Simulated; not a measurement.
# BaTiB2O6: a trial structure relaxed, part 4 of 4

Where does BaTiB2O6 go from the start given, structure reported for this formula (R-3, No. 148)?

DFT PBE, scalar-relativistic, plane waves, PAW. Earlier steps stand in the parts before.

## (5) Variant: dr2_threshold 1.0e-08

Contents of input.yaml:

```yaml
crystal:
  lattice:
    - [2.5277389201, 1.4593907459, 5.5998018974]
    - [-2.5277389201, 1.4593907459, 5.5998018974]
    - [0.0, -2.9187814919, 5.5998018974]
  atoms:
    - { symbol: Ba, position: [0.0, 0.0, 0.0] }
    - { symbol: Ti, position: [0.5, 0.5, 0.5] }
    - { symbol: B, position: [0.232700303, 0.232700303, 0.232700303] }
    - { symbol: B, position: [0.767299697, 0.767299697, 0.767299697] }
    - { symbol: O, position: [0.336168829, 0.4442431654, 0.9269511895] }
    - { symbol: O, position: [0.4442431654, 0.9269511895, 0.336168829] }
    - { symbol: O, position: [0.9269511895, 0.336168829, 0.4442431654] }
    - { symbol: O, position: [0.663831171, 0.5557568346, 0.0730488105] }
    - { symbol: O, position: [0.5557568346, 0.0730488105, 0.663831171] }
    - { symbol: O, position: [0.0730488105, 0.663831171, 0.5557568346] }
basis:
  ecutwfc: 420
kpoints:
  mp_grid: { grid: [6, 6, 6] }
hamiltonian:
  xc: pbe
scf:
  occupations: { method: gaussian, width: 0.02 }
  convergence: { dr2_threshold: 1.0e-08 }
output:
  forces: true
  eigenvalues: true
  stress: true
relax:
  adjacent_minimum: "off"
  f_tol: 0.01
  max_steps: 80
  cell: { stress_tol: 0.05 }
```

Command:

```
$ dft run input.yaml --threads 1 --pin off --max-ram 2560MiB --backend cpu --events-out ev --progress --plain --runs-dir out
```

The program printed:

```text
Warning: relax.cell: scf.convergence.dr2_threshold = 1e-8 eV is looser than the 1e-9 eV advised for a relaxation that steers and ends on the stress (1e-10 eV for each atom of the cell: 10). What an SCF threshold leaves in a stress goes as its square root, and in the free energy as the threshold itself, and one threshold admits the most on a small cell: of the crystals measured, under no hybrid functional and no lock of the moments, on runs that ended without the residual-converged pass, on stresses that held no estimate of that error, the worst erred by over 100 MPa in a component at 1e-7 eV an atom and by under 5 at 1e-10. Set scf.convergence.dr2_threshold to 1e-9 eV or tighter. The threshold is an SCF's pass mark: one that does not reach it within its budget of iterations ends unconverged, or closes short of it on a stop that the run arms, and scf.convergence.dr2_threshold's page says what that costs each kind of run
Warning: RAYON_NUM_THREADS=1 ignored (pool sized by the plan → 1); use --threads N
Engine: dft, x86_64-unknown-linux-gnu
Pseudopotentials: kind: paw
Pseudopotential: Ba, paw, valence charge 10, recommended cutoff 420 eV (normal), Ba.paw
Pseudopotential: Ti, paw, valence charge 12, recommended cutoff 420 eV (normal), Ti.paw
Pseudopotential: B, paw, valence charge 3, recommended cutoff 420 eV (normal), B.paw
Pseudopotential: O, paw, valence charge 6, recommended cutoff 420 eV (normal), O.paw
Functional definition: PBE
  parameter kappa = 0.804
  parameter beta = 0.06672455060314922
  exchange = pbe_x(kappa = kappa, mu = beta*pi^2/3)
  correlation = pbe_c(beta = beta)
Crystal: 10 atoms, lattice volume = 123.945 Å³
Basis set: ecut = 420 eV, 2455 PW (Γ), exchange–correlation on 90×90×90 points (8 copies of the dense FFT grid, shifted against one another)
Bands: 42, of which v1, the nominal top of the filled ones, is band 32 counted from 1 (31 counted from 0)
Symmetry: 6 space group operations
Space group: R-3 (ITA 148), of the structure as read, at distance tolerance 5.0e-5 Å
k-points: 40 of 216
Non-local potential: Ba, projectors of the file, l = 0: 3, l = 1: 2, l = 2: 2, l = 3: 2
Non-local potential: Ti, projectors of the file, l = 0: 3, l = 1: 2, l = 2: 3, l = 3: 1
Non-local potential: B, projectors of the file, l = 0: 2, l = 1: 2, l = 2: 1
Non-local potential: O, projectors of the file, l = 0: 2, l = 1: 2, l = 2: 1
PAW form: soft (Blöchl's): semilocal exchange-correlation on the pseudo side does not see the compensation charge
PAW one-centre angular grid: Ba, 194 points (default); XC on 64 Gauss nodes
PAW one-centre angular grid: Ti, 590 points (default); XC on 64 Gauss nodes
PAW one-centre angular grid: B, 110 points (default); XC on 64 Gauss nodes
PAW one-centre angular grid: O, 110 points (default); XC on 64 Gauss nodes
Initial density: superposition of atomic densities (neutral atoms: chi_scale 0, normalization atom), corrected by the library's trained network
Initial wavefunctions: pseudopotential atomic-orbital guess
Functional: x = pbe(κ = 0.804, μ = 0.2195149727645171), c = pbe(β = 0.06672455060314922)
SCF iter   1: F=—  HF=-12178.971298 eV  |F-HF|=—  |Δ(HF+E_count)|=         —  Δρ=2.28e-3  dr2=1.93e-3  ethr=1.77e-3  ⟨swp⟩=7.8  Hψ=8358  notcnv=0  defer=4
preconditioner: auto → Resta (q_TF=auto, 2.444 Å⁻¹)  ε∞=4.6  [insulator: Δε(μ)=2.541 eV  Ē_g=13.226 eV  σ=0.020 eV  W_gap=1.00  n_scr=28 (ndim 8)  ℏωp=25.0 eV  f_vac=0.044  D(μ)=0.00/eV (n_scr^D=0)  ε∞_Penn≈4.6]
SCF iter   2: F=—  HF=-12178.973421 eV  |F-HF|=—  |Δ(HF+E_count)|=   2.12e-3  Δρ=1.25e-3  dr2=6.75e-4  ethr=3.01e-6  ⟨swp⟩=2.1  Hψ=3461  notcnv=0  defer=176
SCF iter   3: F=—  HF=-12178.974325 eV  |F-HF|=—  |Δ(HF+E_count)|=   9.04e-4  Δρ=4.05e-4  dr2=1.23e-4  ethr=1.06e-6  ⟨swp⟩=2.0  Hψ=2467  notcnv=0  defer=176
SCF iter   4: F=—  HF=-12178.974357 eV  |F-HF|=—  |Δ(HF+E_count)|=   3.15e-5  Δρ=1.07e-4  dr2=7.69e-6  ethr=1.92e-7  ⟨swp⟩=2.0  Hψ=2617  notcnv=0  defer=176
SCF iter   5: F=—  HF=-12178.974277 eV  |F-HF|=—  |Δ(HF+E_count)|=   7.95e-5  Δρ=6.51e-5  dr2=5.75e-6  ethr=1.20e-8  ⟨swp⟩=2.0  Hψ=2673  notcnv=0  defer=176
SCF iter   6: F=—  HF=-12178.974277 eV  |F-HF|=—  |Δ(HF+E_count)|=   2.79e-7  Δρ=2.38e-5  dr2=6.16e-7  ethr=8.99e-9  ⟨swp⟩=2.4  Hψ=2649  notcnv=0  defer=176
SCF iter   7: F=—  HF=-12178.974277 eV  |F-HF|=—  |Δ(HF+E_count)|=   4.52e-7  Δρ=5.49e-6  dr2=4.71e-8  ethr=9.62e-10  ⟨swp⟩=2.1  Hψ=2339  notcnv=0  defer=176
SCF iter   8: F=-12178.974277 eV  HF=-12178.974277 eV  |F-HF|=2.27e-10  |Δ(HF+E_count)|=   3.62e-8  Δρ=1.06e-6  dr2=1.88e-9  ethr=1.56e-11  ⟨swp⟩=11.2  Hψ=8209  notcnv=0
SCF 1 converged in 8 iterations: F = -12178.974277 eV  dr2 = 1.88e-9
relax step   1: F+E_penalty+E_count = -12178.97427723 eV  Δ(F+E_penalty+E_count) = +0.000e0 eV  max|allowed force component| = 1.065e-2 eV/Å  Δτ_max = 0.0000 Å  P = +0.068 GPa  Ω = 123.945 Å³  (8 SCF iters, accepted)
Crystal: 10 atoms, lattice volume = 124.302 Å³
Initial density: handed on by an earlier stage of this run
Initial wavefunctions: those handed on with the density
iter 1 solved again at ethr=4.00e-7 eV; its pass at ethr=3.10e-3 eV (dr2=2.56e-4 eV) is discarded
SCF iter   1: F=—  HF=-12178.972974 eV  |F-HF|=—  |Δ(HF+E_count)|=         —  Δρ=4.73e-4  dr2=2.57e-4  ethr=4.00e-7  ⟨swp⟩=2.0  Hψ=8224  notcnv=0
preconditioner: auto → Resta (q_TF=auto, 2.443 Å⁻¹)  ε∞=4.6  [insulator: Δε(μ)=2.525 eV  Ē_g=13.214 eV  σ=0.020 eV  W_gap=1.00  n_scr=28 (ndim 8)  ℏωp=24.9 eV  f_vac=0.044  D(μ)=0.00/eV (n_scr^D=0)  ε∞_Penn≈4.6]
SCF iter   2: F=—  HF=-12178.972951 eV  |F-HF|=—  |Δ(HF+E_count)|=   2.26e-5  Δρ=2.69e-4  dr2=7.06e-5  ethr=4.00e-7  ⟨swp⟩=2.2  Hψ=2402  notcnv=0
SCF iter   3: F=—  HF=-12178.972950 eV  |F-HF|=—  |Δ(HF+E_count)|=   7.70e-7  Δρ=1.46e-4  dr2=3.12e-5  ethr=1.10e-7  ⟨swp⟩=3.0  Hψ=3175  notcnv=0
SCF iter   4: F=—  HF=-12178.972948 eV  |F-HF|=—  |Δ(HF+E_count)|=   2.74e-6  Δρ=2.76e-5  dr2=1.46e-6  ethr=4.87e-8  ⟨swp⟩=2.9  Hψ=2646  notcnv=0
SCF iter   5: F=—  HF=-12178.972859 eV  |F-HF|=—  |Δ(HF+E_count)|=   8.89e-5  Δρ=5.07e-6  dr2=4.26e-8  ethr=2.29e-9  ⟨swp⟩=2.0  Hψ=2416  notcnv=0
SCF iter   6: F=-12178.972859 eV  HF=-12178.972859 eV  |F-HF|=3.90e-9  |Δ(HF+E_count)|=   6.04e-8  Δρ=1.28e-6  dr2=2.49e-9  ethr=1.56e-11  ⟨swp⟩=7.0  Hψ=8218  notcnv=0
SCF 2 converged in 6 iterations: F = -12178.972859 eV  dr2 = 2.49e-9
relax step   2: F+E_penalty+E_count = -12178.97285870 eV  Δ(F+E_penalty+E_count) = +1.419e-3 eV  max|allowed force component| = 1.140e-2 eV/Å  Δτ_max = 0.0036 Å  P = -0.095 GPa  Ω = 124.302 Å³  energy of the carried Pulay correction = -1.293e-3 eV  (6 SCF iters, rejected (line search))
Crystal: 10 atoms, lattice volume = 124.077 Å³
iter 1 solved again at ethr=2.06e-7 eV; its pass at ethr=3.10e-3 eV (dr2=1.32e-4 eV) is discarded
SCF iter   1: F=—  HF=-12178.973951 eV  |F-HF|=—  |Δ(HF+E_count)|=         —  Δρ=3.50e-4  dr2=1.37e-4  ethr=2.06e-7  ⟨swp⟩=3.0  Hψ=8859  notcnv=0
preconditioner: auto → Resta (q_TF=auto, 2.443 Å⁻¹)  ε∞=4.6  [insulator: Δε(μ)=2.536 eV  Ē_g=13.221 eV  σ=0.020 eV  W_gap=1.00  n_scr=28 (ndim 8)  ℏωp=24.9 eV  f_vac=0.042  D(μ)=0.00/eV (n_scr^D=0)  ε∞_Penn≈4.6]
SCF iter   2: F=—  HF=-12178.973939 eV  |F-HF|=—  |Δ(HF+E_count)|=   1.23e-5  Δρ=2.00e-4  dr2=3.58e-5  ethr=2.06e-7  ⟨swp⟩=2.0  Hψ=2360  notcnv=0
SCF iter   3: F=—  HF=-12178.973939 eV  |F-HF|=—  |Δ(HF+E_count)|=   6.14e-7  Δρ=1.04e-4  dr2=1.44e-5  ethr=5.59e-8  ⟨swp⟩=3.0  Hψ=3171  notcnv=0
SCF iter   4: F=—  HF=-12178.973939 eV  |F-HF|=—  |Δ(HF+E_count)|=   1.79e-7  Δρ=1.86e-5  dr2=6.65e-7  ethr=2.24e-8  ⟨swp⟩=2.7  Hψ=2614  notcnv=0
SCF iter   5: F=—  HF=-12178.973846 eV  |F-HF|=—  |Δ(HF+E_count)|=   9.32e-5  Δρ=5.82e-6  dr2=4.49e-8  ethr=1.04e-9  ⟨swp⟩=2.0  Hψ=2455  notcnv=0
SCF iter   6: F=-12178.973846 eV  HF=-12178.973846 eV  |F-HF|=2.62e-9  |Δ(HF+E_count)|=   2.29e-8  Δρ=2.17e-6  dr2=4.89e-9  ethr=1.56e-11  ⟨swp⟩=7.1  Hψ=7974  notcnv=0
SCF 3 converged in 6 iterations: F = -12178.973846 eV  dr2 = 4.89e-9
relax step   3: F+E_penalty+E_count = -12178.97384626 eV  Δ(F+E_penalty+E_count) = +4.310e-4 eV  max|allowed force component| = 3.345e-3 eV/Å  Δτ_max = 0.0009 Å  P = -0.002 GPa  Ω = 124.077 Å³  energy of the carried Pulay correction = -4.797e-4 eV  (6 SCF iters, accepted)
Initial wavefunctions: pseudopotential atomic-orbital guess (no wavefunctions were taken with the density)
iter 1 solved again at ethr=3.85e-7 eV; its pass at ethr=3.10e-3 eV (dr2=2.47e-4 eV) is discarded
SCF iter   1: F=—  HF=-12178.974460 eV  |F-HF|=—  |Δ(HF+E_count)|=         —  Δρ=2.58e-5  dr2=3.43e-8  ethr=3.85e-7  ⟨swp⟩=3.2  Hψ=13220  notcnv=0
eigensolver tolerance schedule: the retry pair's looser diagonalisation over-reported the residual by 7196.40 of it (diagonalisation noise at 8.48 of the residual, at the tolerance the schedule requests for it); recorded, not acted on — ethr = c·dr2/N_el stays at c = 1.0e-1
preconditioner: auto → Resta (q_TF=auto, 2.443 Å⁻¹)  ε∞=4.6  [insulator: Δε(μ)=2.532 eV  Ē_g=13.220 eV  σ=0.020 eV  W_gap=1.00  n_scr=28 (ndim 8)  ℏωp=24.9 eV  f_vac=0.043  D(μ)=0.00/eV (n_scr^D=0)  ε∞_Penn≈4.6]
SCF iter   2: F=—  HF=-12178.974383 eV  |F-HF|=—  |Δ(HF+E_count)|=   7.69e-5  Δρ=1.31e-5  dr2=1.28e-8  ethr=5.35e-11  ⟨swp⟩=2.9  Hψ=3346  notcnv=0
SCF iter   3: F=-12178.974387 eV  HF=-12178.974387 eV  |F-HF|=3.61e-7  |Δ(HF+E_count)|=   3.71e-6  Δρ=4.42e-6  dr2=6.11e-9  ethr=1.56e-11  ⟨swp⟩=7.1  Hψ=7297  notcnv=0
SCF 4 converged in 3 iterations: F = -12178.974387 eV  dr2 = 6.11e-9
relax step   4: F+E_penalty+E_count = -12178.97438742 eV  Δ(F+E_penalty+E_count) = -5.412e-4 eV  max|allowed force component| = 3.359e-3 eV/Å  Δτ_max = 0.0000 Å  P = +0.005 GPa  Ω = 124.077 Å³  stress off target by 4.64e-2 GPa  SCF on the basis re-selected at this cell (its energy is not comparable with the rows above)  (3 SCF iters)
basis re-selected at this cell: Δ(F+E_penalty+E_count) = -5.412e-4 eV, ΔP = +0.007 GPa vs the last step (what re-selecting the basis moved, of the pressure what is left beyond the Pulay correction that the steps carried, after the strain that the cell walked since its last selection, with what the two solves' SCF thresholds leave and, on support functions, any second-order correction that the steps lacked; it is no measure of the basis error at this ecutwfc). This SCF's stress stands 4.64e-2 GPa from its target on what of the cell is left free (relax.cell.stress_tol is 5.00e-2 GPa) and its largest allowed force component is 3.36e-3 eV/Å (relax.f_tol is 1.00e-2 eV/Å): within both
SCF converged after 3 iterations
Free energy (F): -12178.974387 eV
Harris-Foulkes:  -12178.974387 eV  (|F-HF|=3.61e-7)
Internal energy: -12178.974387 eV  (E = F + TS)
E sigma→0 (E₀):  -12178.974387 eV
Fermi energy:    7.527673 eV
--- Per-component energies (eV) ---
  E_band       = -348.861789
  E_kinetic    = 1595.410333
  E_local      = -4111.966236  (includes V_loc(G=0)·N_el)
  E_nonlocal   = 370.909770
  E_hartree    = 1560.670116
  E_xc         = -774.046777
  E_vxc        = -900.472739  (∫ρ·V_xc dr)
  E_paw        = -7378.390660  (= ΣΔE_a)
  E_vpaw       = -424.099130  (= ΣTr[D̂ρ^β])
  E_aug_tail   = 0.015223  (compensation charges beyond the density's cutoff)
  E_ewald      = -3441.576157
  E_smearing   = -0.000000  (= −TS)
  E_closure    = -0.000000  (closes the sum)
  Σ components = -12178.974387   (vs F -12178.974387, Δ=0.00e0)
--- Forces (eV/Å), atoms counted from 1 ---
  atom   1  Ba     0.00000000     0.00000000    -0.00000000
  atom   2  Ti     0.00000000     0.00000000     0.00000000
  atom   3  B      0.00000000     0.00000000    -0.00267090
  atom   4  B     -0.00000000    -0.00000000     0.00267090
  atom   5  O      0.00054224    -0.00335896     0.00178282
  atom   6  O     -0.00318006     0.00120988     0.00178282
  atom   7  O      0.00263782     0.00214907     0.00178282
  atom   8  O     -0.00054224     0.00335896    -0.00178282
  atom   9  O      0.00318006    -0.00120988    -0.00178282
  atom  10  O     -0.00263782    -0.00214907    -0.00178282
  max |Σ_I F_I| component: 4.77e-18 eV/Å
--- Stress (GPa, compression-positive) ---
       -0.015094       0.000024       0.000000
       -0.000024      -0.015094      -0.000000
        0.000000      -0.000000       0.046387
  P = ⅓ Tr σ = 0.0054 GPa (0.054 kbar)
--- Band table (eV; the first three rows and the last of 40) ---
  k-point 0: bands = ["-50.6478", "-26.9218", "-26.8538", "-26.8538", "-18.9286", "-12.7422", "-12.2671", "-11.1024", "-11.1024", "-10.8795", "-10.8795", "-4.1780", "-4.1780", "-4.0900", "-0.4489", "0.1606", "0.7663", "0.7663", "1.1656", "1.8225", "1.8225", "3.0890", "3.0890", "3.4079", "4.9032", "4.9032", "4.9934", "4.9934", "5.4068", "5.4068", "6.0401", "6.1352", "8.7938", "9.0698", "9.0698", "11.6310", "11.8442", "11.8442", "12.6227", "12.7562", "13.5688", "13.5688"]
  k-point 1: bands = ["-50.6478", "-26.9217", "-26.8544", "-26.8540", "-18.9240", "-12.6887", "-12.2923", "-11.1030", "-11.0710", "-10.9813", "-10.8892", "-4.1701", "-4.1609", "-4.1087", "-0.2887", "0.0740", "0.8895", "0.9562", "1.3363", "1.6629", "1.8470", "2.7740", "3.2355", "3.8448", "4.5495", "4.8002", "4.9517", "4.9904", "5.1627", "5.2507", "5.8831", "6.0913", "8.9031", "9.1357", "9.2098", "11.4000", "11.8596", "12.0332", "12.6975", "13.1042", "13.4776", "13.6444"]
  k-point 2: bands = ["-50.6478", "-26.9214", "-26.8554", "-26.8542", "-18.9148", "-12.5565", "-12.3409", "-11.2283", "-11.0977", "-10.9948", "-10.9096", "-4.1817", "-4.1281", "-4.1100", "-0.1267", "0.1867", "1.0812", "1.1369", "1.4731", "1.8281", "1.9816", "2.5014", "3.5898", "3.9280", "4.3121", "4.3678", "4.6186", "4.8180", "4.9183", "5.0837", "5.7049", "5.9085", "9.0276", "9.3198", "9.4205", "11.0169", "11.9144", "12.5056", "12.6920", "13.3200", "13.5527", "13.8559"]
  k-point 39: bands = ["-50.6478", "-26.9219", "-26.8539", "-26.8539", "-18.9253", "-12.7792", "-12.2446", "-11.0712", "-11.0712", "-10.9121", "-10.9121", "-4.1857", "-4.1857", "-4.0340", "-0.5544", "0.1890", "0.9759", "0.9759", "1.5523", "1.5523", "1.8095", "2.5814", "3.4247", "3.4247", "4.3062", "4.3062", "5.1311", "5.1311", "5.5201", "5.5201", "5.9003", "6.2615", "8.8194", "9.1447", "9.1447", "11.5400", "11.9816", "11.9816", "12.8798", "13.3384", "13.3384", "13.8976"]
--- Relaxed structure (3 steps of the walk, 2 accepted, 1 SCFs on fresh bases) ---
  F+E_penalty+E_count = -12178.97438742 eV   max|allowed force component| = 3.359e-3 eV/Å   (the final SCF, on the basis selected at the relaxed cell)
  cell:  # Å, volume = 124.0772 Å³
    - [2.5280027144664454, 1.4595430476926259, 5.604622553791799]
    - [-2.5280027144664454, 1.4595430476926259, 5.604622553791799]
    - [-6.086535974640092e-21, -2.919086095435295, 5.604622553778768]
  atoms:
    - { symbol: Ba, position: [-2.184581866800345e-22, -2.3630668799956115e-21, -1.2907625333157116e-21] }
    - { symbol: Ti, position: [0.49999999999999994, 0.49999999999999994, 0.49999999999999994] }
    - { symbol: B, position: [0.2326570519000022, 0.2326570519000022, 0.2326570519000022] }
    - { symbol: B, position: [0.7673429480999978, 0.7673429480999978, 0.7673429480999978] }
    - { symbol: O, position: [0.33614010598181304, 0.44413093422926264, 0.9269338404821514] }
    - { symbol: O, position: [0.44413093422926264, 0.9269338404821514, 0.3361401059818131] }
    - { symbol: O, position: [0.9269338404821514, 0.336140105981813, 0.44413093422926264] }
    - { symbol: O, position: [0.663859894018187, 0.5558690657707375, 0.07306615951784845] }
    - { symbol: O, position: [0.5558690657707374, 0.07306615951784845, 0.6638598940181869] }
    - { symbol: O, position: [0.07306615951784845, 0.6638598940181869, 0.5558690657707372] }
```

Wall time 47 s (1 thread of Intel Xeon Platinum 8375C at 2.90GHz (Ice Lake), shared host); peak memory 0.59 GiB.

```
    run     ending  energy change  pressure (GPa)  gap (eV)  force (eV/Å)  cycles  time
 step 4  converged              0             0.0      2.53          0.00       -  60 s
variant  converged   0.0 meV/atom             0.0      2.53          0.00       -  47 s
```

The changed convergence setting doesn't alter the result here (within 0.5 meV/atom).

## (6) Results

The summary covers parts 1 to 4. Changes of volume or cell count from the first structure of part 1.

Formation energies count from the elements, computed with the same settings in runs not shown here.

| quantity | value |
| --- | --- |
| cell (conventional) | a = 5.056 Å, b = 5.056 Å, c = 16.814 Å, α = 90.00°, β = 90.00°, γ = 120.00° |
| space group | R-3 (No. 148) |
| volume | 12.41 Å³/atom |
| gap on the mesh | 2.53 eV |
| formation energy from the elements | -2.813 eV/atom |

**Reading.** The space group stayed R-3, and from the first guess the volume went from 11.92 to 12.41 Å³/atom. With -2.81 eV/atom it lies under the elements, which doesn't yet make it stable against other compounds of them.

The gaps are Kohn-Sham values of a semilocal functional, not quasiparticle or optical gaps. Such gaps usually fall short of the measured ones.
